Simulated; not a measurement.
# SrCo2As2 (I4/mmm): equation of state, part 3 of 4

How stiff is SrCo2As2 (I4/mmm)? Energies and pressures are computed at volumes on both sides of the relaxed cell and fitted.

DFT PBE, scalar-relativistic, plane waves, PAW.

**4. Scaling the volume by 0.960**

File input.yaml:

```yaml
crystal:
  lattice:
    - [3.9036959924, 0.0, 0.0]
    - [0.0, 3.9036959924, 0.0]
    - [0.0, 0.0, 11.5572455285]
  atoms:
    - { symbol: Sr, position: [0.0, 0.0, -7.1555e-06] }
    - { symbol: Co, position: [0.0, 0.5, 0.25], spin: 0.47 }
    - { symbol: Co, position: [0.5, 0.0, 0.25], spin: 0.47 }
    - { symbol: As, position: [0.0, 0.0, 0.3559738981] }
    - { symbol: As, position: [0.0, 0.0, 0.6440269935] }
    - { symbol: Sr, position: [0.5, 0.5, 0.5000071555] }
    - { symbol: Co, position: [0.5, 1.0, 0.75], spin: -0.47 }
    - { symbol: Co, position: [1.0, 0.5, 0.75], spin: -0.47 }
    - { symbol: As, position: [0.5, 0.5, 0.8559730065] }
    - { symbol: As, position: [0.5, 0.5, 1.1440261019] }
basis:
  ecutwfc: 420
  ecutrho_ratio: 4
kpoints:
  mp_grid: { grid: [10, 10, 4] }
hamiltonian:
  xc: pbe
scf:
  occupations: { method: gaussian, width: 0.05 }
output:
  forces: true
  stress: true
  eigenvalues: true
  populations: true
magnetization:
  spin_polarized: true
relax:
  f_tol: 0.01
  max_steps: 40
  cell: { stress_tol: 0.1, fix: [volume] }
```

Command:

```sh
$ dft run input.yaml --threads 4 --pin off --max-ram 10240MiB --backend cpu --events-out ev --progress --plain --runs-dir out
```

Standard output:

```text
Warning: RAYON_NUM_THREADS=4 ignored (pool sized by the plan → 4); use --threads N
Engine: dft, x86_64-unknown-linux-gnu
Pseudopotentials: kind: paw
Pseudopotential: Sr, paw, valence charge 10, recommended cutoff 420 eV (normal), Sr.paw
Pseudopotential: Co, paw, valence charge 17, recommended cutoff 420 eV (normal), Co.paw
Pseudopotential: As, paw, valence charge 15, recommended cutoff 420 eV (normal), As.paw
Functional definition: PBE
  parameter kappa = 0.804
  parameter beta = 0.06672455060314922
  exchange = pbe_x(kappa = kappa, mu = beta*pi^2/3)
  correlation = pbe_c(beta = beta)
Crystal: 10 atoms, lattice volume = 176.119 Å³
Basis set: ecut = 420 eV, 3471 PW (Γ), exchange–correlation on 54×54×160 points (8 copies of the dense FFT grid, shifted against one another)
Bands: 90, of which v1, the nominal top of the filled ones, is band 74 counted from 1 (73 counted from 0)
Symmetry: 16 space group operations
Space group: P4/nmm (ITA 129), of the structure as read, at distance tolerance 5.6e-5 Å
Magnetic group: BNS 129.411 (UNI 1071), of the structure as read, at distance tolerance 5.6e-5 Å
k-points: 63 of 400
Non-local potential: Sr, projectors of the file, l = 0: 3, l = 1: 2, l = 2: 2
Non-local potential: Co, projectors of the file, l = 0: 3, l = 1: 2, l = 2: 3, l = 3: 1
Non-local potential: As, projectors of the file, l = 0: 2, l = 1: 2, l = 2: 3, l = 3: 1
PAW form: soft (Blöchl's): semilocal exchange-correlation on the pseudo side does not see the compensation charge
PAW one-centre angular grid: Sr, 110 points (default); XC on 64 Gauss nodes
PAW one-centre angular grid: Co, 590 points (default); XC on 64 Gauss nodes
PAW one-centre angular grid: As, 590 points (default); XC on 64 Gauss nodes
Initial density: superposition of atomic densities (chi_scale 0.1, normalization cell, long waves kept (reshape's long-wave potential 0.02 eV rms))
Starting moments: Σ|m| = 1.88 μB on 4 of 10 sites
Initial wavefunctions: pseudopotential atomic-orbital guess
Functional: x = pbe(κ = 0.804, μ = 0.2195149727645171), c = pbe(β = 0.06672455060314922)
SCF iter   1: F=—  HF=-47024.671177 eV  |F-HF|=—  |Δ(HF+E_count)|=         —  Δρ=6.67e-2 (↑6.67e-2 ↓6.67e-2)  dr2=2.68e1  dr2_m=1.25e-1  M=0.000 μB ∫|m|=1.421 μB  β_m=0.30  ethr=3.10e-3  ⟨swp⟩=6.9  Hψ=46522  notcnv=0  defer=148
Mixer restart at iter 1: flushing history
preconditioner: auto → Kerker (q_TF=auto, 2.650 Å⁻¹)  [metal: Δε(μ)=0.003 eV  Ē_g=8.979 eV  σ=0.050 eV  W_gap=0.03  n_scr=56 (ndim 8)  ℏωp=23.7 eV  f_vac=0.000  D(μ)=8.50/eV (n_scr^D=74)]
spin=Collinear: Kerker preconditioning applied to the charge; magnetization (m = ρ↑ − ρ↓) channel mixes plain (no charge-response kernel on spin).
SCF iter   2: F=—  HF=-47017.376442 eV  |F-HF|=—  |Δ(HF+E_count)|=    7.29e0  Δρ=1.43e-2 (↑1.43e-2 ↓1.43e-2)  dr2=2.09e0  dr2_m=2.41e-2  M=0.000 μB ∫|m|=1.604 μB  β_m=0.30  ethr=3.10e-3  ⟨swp⟩=3.0  Hψ=24078  notcnv=0  defer=1114
SCF iter   3: F=—  HF=-47019.109989 eV  |F-HF|=—  |Δ(HF+E_count)|=    1.73e0  Δρ=1.31e-2 (↑1.31e-2 ↓1.31e-2)  dr2=1.09e0  dr2_m=2.67e-2  M=0.000 μB ∫|m|=1.644 μB  β_m=0.65  ethr=1.41e-3  ⟨swp⟩=2.1  Hψ=14030  notcnv=0  defer=1086
SCF iter   4: F=—  HF=-47023.067596 eV  |F-HF|=—  |Δ(HF+E_count)|=    3.96e0  Δρ=1.83e-2 (↑1.83e-2 ↓1.83e-2)  dr2=2.25e0  dr2_m=1.67e-2  M=0.000 μB ∫|m|=1.758 μB  β_m=0.83  ethr=7.34e-4  ⟨swp⟩=3.0  Hψ=16402  notcnv=0  defer=1086
SCF iter   5: F=—  HF=-47023.574288 eV  |F-HF|=—  |Δ(HF+E_count)|=   5.07e-1  Δρ=5.95e-3 (↑5.95e-3 ↓5.95e-3)  dr2=1.40e-1  dr2_m=1.15e-3  M=-0.001 μB ∫|m|=1.782 μB  β_m=0.82  ethr=7.34e-4  ⟨swp⟩=3.0  Hψ=24208  notcnv=0  defer=1080
SCF iter   6: F=—  HF=-47023.581170 eV  |F-HF|=—  |Δ(HF+E_count)|=         —  Δρ=2.07e-3 (↑2.07e-3 ↓1.75e-3)  dr2=4.15e-2  dr2_m=2.64e-3  M=0.002 μB ∫|m|=1.826 μB  β_m=0.82  ethr=9.49e-5  ⟨swp⟩=2.0  Hψ=20548  notcnv=0  defer=1096
SCF iter   7: F=—  HF=-47023.575985 eV  |F-HF|=—  |Δ(HF+E_count)|=   5.19e-3  Δρ=1.68e-3 (↑1.21e-3 ↓1.68e-3)  dr2=2.58e-2  dr2_m=5.33e-4  M=-0.004 μB ∫|m|=1.839 μB  β_m=0.90  ethr=2.81e-5  ⟨swp⟩=2.5  Hψ=19760  notcnv=0  defer=1096
SCF iter   8: F=—  HF=-47023.576421 eV  |F-HF|=—  |Δ(HF+E_count)|=   4.36e-4  Δρ=1.81e-3 (↑1.81e-3 ↓1.46e-3)  dr2=1.73e-2  dr2_m=1.92e-4  M=0.012 μB ∫|m|=1.841 μB  β_m=0.67  ethr=1.75e-5  ⟨swp⟩=2.1  Hψ=15379  notcnv=0  defer=1096
SCF iter   9: F=—  HF=-47023.574894 eV  |F-HF|=—  |Δ(HF+E_count)|=   1.53e-3  Δρ=4.93e-4 (↑4.80e-4 ↓4.93e-4)  dr2=2.92e-3  dr2_m=1.54e-5  M=-0.003 μB ∫|m|=1.842 μB  β_m=0.64  ethr=1.17e-5  ⟨swp⟩=2.0  Hψ=15214  notcnv=0  defer=1096
SCF iter  10: F=—  HF=-47023.574678 eV  |F-HF|=—  |Δ(HF+E_count)|=   2.15e-4  Δρ=2.66e-4 (↑2.45e-4 ↓2.66e-4)  dr2=4.92e-4  dr2_m=2.12e-5  M=0.000 μB ∫|m|=1.841 μB  β_m=0.82  ethr=1.97e-6  ⟨swp⟩=1.9  Hψ=13084  notcnv=0  defer=1096
SCF iter  11: F=—  HF=-47023.574743 eV  |F-HF|=—  |Δ(HF+E_count)|=   6.48e-5  Δρ=6.05e-5 (↑5.80e-5 ↓6.05e-5)  dr2=3.24e-5  dr2_m=2.15e-7  M=0.001 μB ∫|m|=1.837 μB  β_m=0.85  ethr=3.32e-7  ⟨swp⟩=2.0  Hψ=14519  notcnv=0  defer=1096
SCF iter  12: F=—  HF=-47023.574750 eV  |F-HF|=—  |Δ(HF+E_count)|=   6.79e-6  Δρ=5.02e-5 (↑5.02e-5 ↓3.12e-5)  dr2=7.84e-6  dr2_m=1.74e-7  M=-0.000 μB ∫|m|=1.837 μB  β_m=0.81  ethr=2.19e-8  ⟨swp⟩=2.0  Hψ=16984  notcnv=0  defer=1096
SCF iter  13: F=—  HF=-47023.574749 eV  |F-HF|=—  |Δ(HF+E_count)|=   5.40e-7  Δρ=2.97e-5 (↑2.58e-5 ↓2.97e-5)  dr2=5.96e-6  dr2_m=6.62e-8  M=-0.000 μB ∫|m|=1.837 μB  β_m=0.81  ethr=5.30e-9  ⟨swp⟩=2.4  Hψ=16874  notcnv=0  defer=1096
SCF iter  14: F=—  HF=-47023.574749 eV  |F-HF|=—  |Δ(HF+E_count)|=   1.41e-7  Δρ=8.49e-6 (↑6.93e-6 ↓8.49e-6)  dr2=9.16e-7  dr2_m=1.97e-9  M=-0.000 μB ∫|m|=1.837 μB  β_m=0.73  ethr=4.03e-9  ⟨swp⟩=1.9  Hψ=12521  notcnv=0  defer=1096
SCF iter  15: F=—  HF=-47023.574749 eV  |F-HF|=—  |Δ(HF+E_count)|=   4.04e-8  Δρ=4.86e-6 (↑4.86e-6 ↓4.06e-6)  dr2=8.32e-8  dr2_m=4.72e-9  M=-0.000 μB ∫|m|=1.837 μB  β_m=0.85  ethr=6.19e-10  ⟨swp⟩=2.0  Hψ=12864  notcnv=0  defer=1096
SCF iter  16: F=—  HF=-47023.574749 eV  |F-HF|=—  |Δ(HF+E_count)|=   1.33e-8  Δρ=4.59e-6 (↑4.59e-6 ↓3.01e-6)  dr2=7.75e-8  dr2_m=1.58e-9  M=-0.000 μB ∫|m|=1.837 μB  β_m=0.74  ethr=5.62e-11  ⟨swp⟩=2.0  Hψ=18566  notcnv=0  defer=1096
SCF iter  17: F=-47023.574749 eV  HF=-47023.574749 eV  |F-HF|=1.74e-8  |Δ(HF+E_count)|=   7.00e-9  Δρ=1.76e-6 (↑1.18e-6 ↓1.76e-6)  dr2=1.91e-8  dr2_m=1.79e-10  M=-0.000 μB ∫|m|=1.837 μB  ethr=5.23e-11  ⟨swp⟩=9.7  Hψ=50664  notcnv=0
SCF 1 converged in 17 iterations: F = -47023.574749 eV  dr2 = 1.91e-8
relax step   1: F+E_penalty+E_count = -47023.57474930 eV  Δ(F+E_penalty+E_count) = +0.000e0 eV  max|allowed force component| = 1.992e-1 eV/Å  Δτ_max = 0.0000 Å  P = +3.810 GPa  Ω = 176.119 Å³  fix = [volume]  reactions: volume +3.810 GPa  (17 SCF iters, dr2 threshold 1.00e-7 eV, accepted)
[... 17 lines left out ...]
relax step   2: F+E_penalty+E_count = -47023.58103022 eV  Δ(F+E_penalty+E_count) = -6.281e-3 eV  max|allowed force component| = 4.803e-2 eV/Å  Δτ_max = 0.0107 Å  P = +3.381 GPa  Ω = 176.119 Å³  fix = [volume]  reactions: volume +3.381 GPa  (8 SCF iters, dr2 threshold 1.00e-6 eV, accepted)
[... 16 lines left out ...]
relax step   3: F+E_penalty+E_count = -47023.58191158 eV  Δ(F+E_penalty+E_count) = -8.814e-4 eV  max|allowed force component| = 8.777e-3 eV/Å  Δτ_max = 0.0041 Å  P = +3.196 GPa  Ω = 176.119 Å³  energy of the carried Pulay correction = -2.773e-17 eV  fix = [volume]  reactions: volume +3.196 GPa  (10 SCF iters, dr2 threshold 1.44e-7 eV, accepted)
[... 22 lines left out ...]
relax step   4: F+E_penalty+E_count = -47023.58213495 eV  Δ(F+E_penalty+E_count) = -2.234e-4 eV  max|allowed force component| = 1.296e-2 eV/Å  Δτ_max = 0.0003 Å  P = +3.154 GPa  Ω = 176.119 Å³  energy of the carried Pulay correction = -4.621e-17 eV  fix = [volume]  reactions: volume +3.154 GPa  (15 SCF iters, accepted)
[... 15 lines left out ...]
relax step   5: F+E_penalty+E_count = -47023.58225164 eV  Δ(F+E_penalty+E_count) = -1.167e-4 eV  max|allowed force component| = 8.037e-4 eV/Å  Δτ_max = 0.0009 Å  P = +3.156 GPa  Ω = 176.119 Å³  energy of the carried Pulay correction = -3.697e-17 eV  fix = [volume]  reactions: volume +3.156 GPa  (10 SCF iters, dr2 threshold 1.05e-8 eV, accepted)
[... 16 lines left out ...]
relax step   6: F+E_penalty+E_count = -47023.58227657 eV  Δ(F+E_penalty+E_count) = -2.492e-5 eV  max|allowed force component| = 7.948e-4 eV/Å  Δτ_max = 0.0000 Å  P = +3.157 GPa  Ω = 176.119 Å³  fix = [volume]  reactions: volume +3.157 GPa  stress off target by 1.40e-2 GPa on what of the cell is left free  SCF on the basis re-selected at this cell (its energy is not comparable with the rows above)  (9 SCF iters)
basis re-selected at this cell: Δ(F+E_penalty+E_count) = -2.492e-5 eV, ΔP = +0.000 GPa vs the last step (what re-selecting the basis moved, of the pressure what is left beyond the Pulay correction that the steps carried, after the strain that the cell walked since its last selection, with what the two solves' SCF thresholds leave and, on support functions, any second-order correction that the steps lacked; it is no measure of the basis error at this ecutwfc). This SCF's stress stands 1.40e-2 GPa from its target on what of the cell is left free (relax.cell.stress_tol is 1.00e-1 GPa) and its largest allowed force component is 7.95e-4 eV/Å (relax.f_tol is 1.00e-2 eV/Å): within both
SCF converged after 9 iterations
Magnetization: -0.0001 μB (74.0000 up, 74.0000 down)
Absolute magnetization: 1.9317 μB (∫|ρ↑−ρ↓|, with the PAW one-centre terms)
Spin contamination: 0.7672 ħ² per cell (⟨S²⟩ above its minimum at these occupations)
Per-site moments (μB) at R_I (Å): [(-6.417004665461073e-7, 1.3279883719838548), (0.43597717234561467, 0.9543150099173572), (0.43597717234561495, 0.9543150099173572), (-0.00021704867076627243, 0.9543150099173574), (0.00021634008102060505, 0.9543138721879895), (-6.417004662733217e-7, 1.3279883719838557), (-0.43600273271065937, 0.9543138721879895), (-0.4360027327106594, 0.9543138721879895), (0.00021634008102072803, 0.9543138721879898), (-0.00021704867076611562, 0.9543150099173572)]
Free energy (F): -47023.582277 eV
Harris-Foulkes:  -47023.582277 eV  (|F-HF|=5.09e-11)
Internal energy: -47023.575679 eV  (E = F + TS)
E sigma→0 (E₀):  -47023.578978 eV
Entropy (-TS):   -0.006597 eV (-0.660 meV/atom)
Fermi energy:    13.448215 eV
--- Per-component energies (eV) ---
  E_band       = -2164.089909
  E_kinetic    = 2735.524902
  E_local      = -25438.782314  (includes V_loc(G=0)·N_el)
  E_nonlocal   = -440.336282
  E_hartree    = 11793.195666
  E_xc         = -1304.765422
  E_vxc        = -1469.445378  (∫ρ·V_xc dr)
  E_paw        = -18807.565525  (= ΣΔE_a)
  E_vpaw       = -1137.441562  (= ΣTr[D̂ρ^β])
  E_aug_tail   = 0.000318  (compensation charges beyond the density's cutoff)
  E_ewald      = -15560.847022
  E_smearing   = -0.006597  (= −TS)
  E_closure    = -0.000000  (closes the sum)
  Σ components = -47023.582277   (vs F -47023.582277, Δ=0.00e0)
--- Forces (eV/Å), atoms counted from 1 ---
  atom   1  Sr     0.00000000     0.00000000     0.00021919
  atom   2  Co    -0.00000000    -0.00000000     0.00000000
  atom   3  Co     0.00000000     0.00000000     0.00000000
  atom   4  As     0.00000000     0.00000000    -0.00078801
  atom   5  As    -0.00000000     0.00000000     0.00079478
  atom   6  Sr    -0.00000000    -0.00000000    -0.00021919
  atom   7  Co    -0.00000000    -0.00000000    -0.00000000
  atom   8  Co     0.00000000     0.00000000     0.00000000
  atom   9  As     0.00000000     0.00000000    -0.00079478
  atom  10  As    -0.00000000     0.00000000     0.00078801
  max |Σ_I F_I| component: 8.33e-17 eV/Å
--- Stress (GPa, compression-positive) ---
        3.163813      -0.000000       0.000000
       -0.000000       3.163813       0.000000
        0.000000       0.000000       3.142876
  P = ⅓ Tr σ = 3.1568 GPa (31.568 kbar)
--- Band table (eV; the first three rows and the last of 126) ---
  k-point 0 ↑: bands = ["-81.5843", "-81.5751", "-81.0621", "-81.0528", "-45.0148", "-45.0148", "-44.9634", "-44.9634", "-44.7176", "-44.7066", "-44.4428", "-44.4428", "-44.3903", "-44.3903", "-44.3350", "-44.3237", "-22.2239", "-22.2239", "-22.2224", "-22.2224", "-22.2219", "-22.2219", "-22.2205", "-22.2205", "-22.2189", "-22.2182", "-22.2118", "-22.2112", "-22.2037", "-22.2022", "-22.2015", "-22.2000", "-22.1899", "-22.1894", "-22.1880", "-22.1875", "-21.8803", "-21.8800", "-4.0242", "-3.9809", "-3.8891", "-3.8891", "-3.8891", "-3.8891", "0.4838", "1.0906", "1.7985", "2.6263", "7.5916", "8.3658", "9.6258", "9.6902", "9.6902", "9.6971", "9.8551", "9.8551", "10.3394", "10.4001", "10.4001", "10.4632", "10.4632", "11.0277", "11.7774", "12.2115", "12.2562", "12.4997", "12.7292", "12.7292", "12.7527", "12.8181", "12.9481", "13.0259", "13.0259", "13.5527", "13.7178", "14.1533", "14.8042", "15.4423", "15.4423", "15.7313", "15.7313", "16.3308", "16.4363", "16.9158", "17.7631", "17.9255", "18.4748", "18.5352", "18.5843", "18.6158"]
[... 3 lines left out ...]
--- Relaxed structure (5 steps of the walk, 5 accepted, 1 SCFs on fresh bases) ---
  F+E_penalty+E_count = -47023.58227657 eV   max|allowed force component| = 7.948e-4 eV/Å   (the final SCF, on the basis selected at the relaxed cell)
  cell:  # Å, volume = 176.1190 Å³
    - [3.9222711975978597, -4.023792931377013e-34, 6.03566896597252e-34]
    - [-4.023792931377013e-34, 3.9222711975978597, 1.362221565309926e-34]
    - [1.7869144601500123e-33, 4.032980315361407e-34, 11.448038461064845]
  atoms:
    - { symbol: Sr, position: [-2.1374854787857156e-35, 1.8501023915573637e-36, -4.9703243929189495e-6] }
    - { symbol: Co, position: [1.1837992014743675e-33, 0.5, 0.25] }
    - { symbol: Co, position: [0.5, -2.0505301506427433e-35, 0.25] }
    - { symbol: As, position: [2.1524960749611704e-33, -1.1254789548640636e-35, 0.35720336905587236] }
    - { symbol: As, position: [-1.6217132741604024e-33, 1.341324233879088e-35, 0.6427970851083146] }
    - { symbol: Sr, position: [0.5, 0.5, 0.500004970324393] }
    - { symbol: Co, position: [0.5, 1.0, 0.7500000000000001] }
    - { symbol: Co, position: [1.0, 0.5, 0.7500000000000001] }
    - { symbol: As, position: [0.5, 0.5, 0.8572029148916858] }
    - { symbol: As, position: [0.5, 0.5, 1.1427966309441278] }
--- Löwdin populations: 10 sites ---
  site symbol       q [e]    m [muB]
     0     Sr      8.4104    -0.0000
     1     Co     16.6414     0.4297
     2     Co     16.6414     0.4297
     3     As     15.7162     0.0188
     4     As     15.7162    -0.0188
     5     Sr      8.4104    -0.0000
     6     Co     16.6414    -0.4298
     7     Co     16.6414    -0.4298
     8     As     15.7162    -0.0188
     9     As     15.7162     0.0188
  spilling = 0.011815 (of n_electrons = 148.000000)
```

Run time: 97 s. Hardware: 4 threads of AMD EPYC 9R45 (Zen 5), shared host; peak memory 1.7 GiB.

The steps of the relaxation:

| step | energy from step 1 (meV/atom) | largest force component (eV/Å) | pressure (GPa) | volume (Å³/atom) |
| --- | --- | --- | --- | --- |
| 1 | 0.0 | 0.199 | 3.81 | 17.612 |
| 2 | -0.6 | 0.048 | 3.38 | 17.612 |
| 3 | -0.7 | 0.009 | 3.20 | 17.612 |
| 4 | -0.7 | 0.013 | 3.15 | 17.612 |
| 5 | -0.8 | 0.001 | 3.16 | 17.612 |
| 6 | -0.8 | 0.001 | 3.16 | 17.612 |

Step 1 is the start. Step 6 repeats the geometry before it on a plane-wave basis chosen anew for the final cell, which leaves the energy as it was. The run keeps the 16 symmetry operations that it found, so it can't reach a distortion that breaks them.

In short: volume 17.612 Å³/atom, pressure 3.16 GPa, no gap, moments in the atoms' spheres Co 0.44, -0.44 μB.

(Part 3 of 4 ends here.)
